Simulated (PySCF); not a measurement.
# The bond of KH, level by level

Aim: find the lowest electronic state of KH, scan its bond at several levels of theory, and get bond length, wavenumber and dissociation energy from each curve.

Method: K def2-SVP, H def2-SVP, no relativity; program: PySCF 2.14.0.

### Step 1. The job

A driver script around PySCF takes these settings:

```
atoms                         : K, H
charge                        : 0
basis                         : K def2-SVP, H def2-SVP
Hamiltonian                   : no relativity
basis functions               : 29
electrons treated             : 20
masses in u                   : 38.9637, 1.0078
levels                        : PBE0, PBE, r²SCAN, TPSS, r²SCAN0, B3LYP, ωB97X, HF, MP2, SCS-MP2, CCSD, CCSD(T)
grid                          : 80 radial by 434 angular points
occupations                   : held fixed by the projection of orbital angular momentum
dissociation limit            : K + H, each in its ground configuration
starting distance in angstrom : 2.265
values of 2S to try           : 0, 2
```

Launch:

```bash
OMP_NUM_THREADS=1 python dia.py task.json out
```

The runs that follow: PBE0 along the bond; Excited determinants; PBE (GGA); r²SCAN (meta-GGA); TPSS; r²SCAN0 (hybrid meta-GGA); B3LYP; ωB97X (range-separated hybrid); RHF; Adding correlation.

What does the calculation give? Wanted: for each run, Re; ωe; De; μ.

The runs gave:

Lowest PBE0 solution found, without spin–orbit coupling: ¹Σ⁺ (singlet), closed shell. The other levels ran on it alone.

```csv
level,Re (Å),ωe (cm⁻¹),De (eV),μ (D)
RHF,2.328,984,0.78,-8.98
RHF-MP2,2.295,958,1.25,n/a
RHF-SCS-MP2,2.298,957,1.37,n/a
RHF-CCSD,2.309,917,1.46,n/a
RHF-CCSD(T),2.308,915,1.47,n/a
PBE,2.281,948,1.67,-7.16
TPSS,2.276,966,1.92,-7.64
r²SCAN,2.294,966,1.71,-8.06
B3LYP,2.277,978,1.77,-7.60
PBE0,2.275,978,1.60,-7.86
r²SCAN0,2.285,987,1.66,-8.31
ωB97X,2.277,1013,1.95,-8.56
measured,2.2425,983.6,n/a,n/a
```

De is counted to K + H in their ground configurations. A positive dipole means K(−)H(+).

Measured values: Huber and Herzberg, Constants of Diatomic Molecules, 1979.

Differences from the measured constants:

```csv
level,Re (mÅ),ωe (%)
RHF,+85,+0.1
RHF-MP2,+52,-2.6
RHF-SCS-MP2,+56,-2.7
RHF-CCSD,+66,-6.8
RHF-CCSD(T),+65,-7.0
PBE,+39,-3.6
TPSS,+34,-1.8
r²SCAN,+52,-1.8
B3LYP,+34,-0.5
PBE0,+32,-0.5
r²SCAN0,+42,+0.3
ωB97X,+34,+3.0
```

**Reading.** Against the measured constants, the bond length is nearest at PBE0 (+32 mÅ) and farthest at RHF (+85 mÅ); the wavenumber is nearest at RHF (+0.1 %) and farthest at RHF-CCSD(T) (-7.0 %). In a basis this small the correlated methods are far from their limit, so the ranking is that of method and basis together. Of the levels with a De here, RHF gives the least (0.78 eV) and ωB97X the most (1.95 eV).

Correlated steps freeze 5 core orbitals. T1 is 0.021 near the minimum (highest on the curve 0.027), which may point to more than one leading configuration.

**Sources of the measured values.**

From Huber and Herzberg, Constants of Diatomic Molecules, 1979, for the gas: bond length Re 2.2425 Å; harmonic wavenumber ωe 983.6 cm⁻¹.
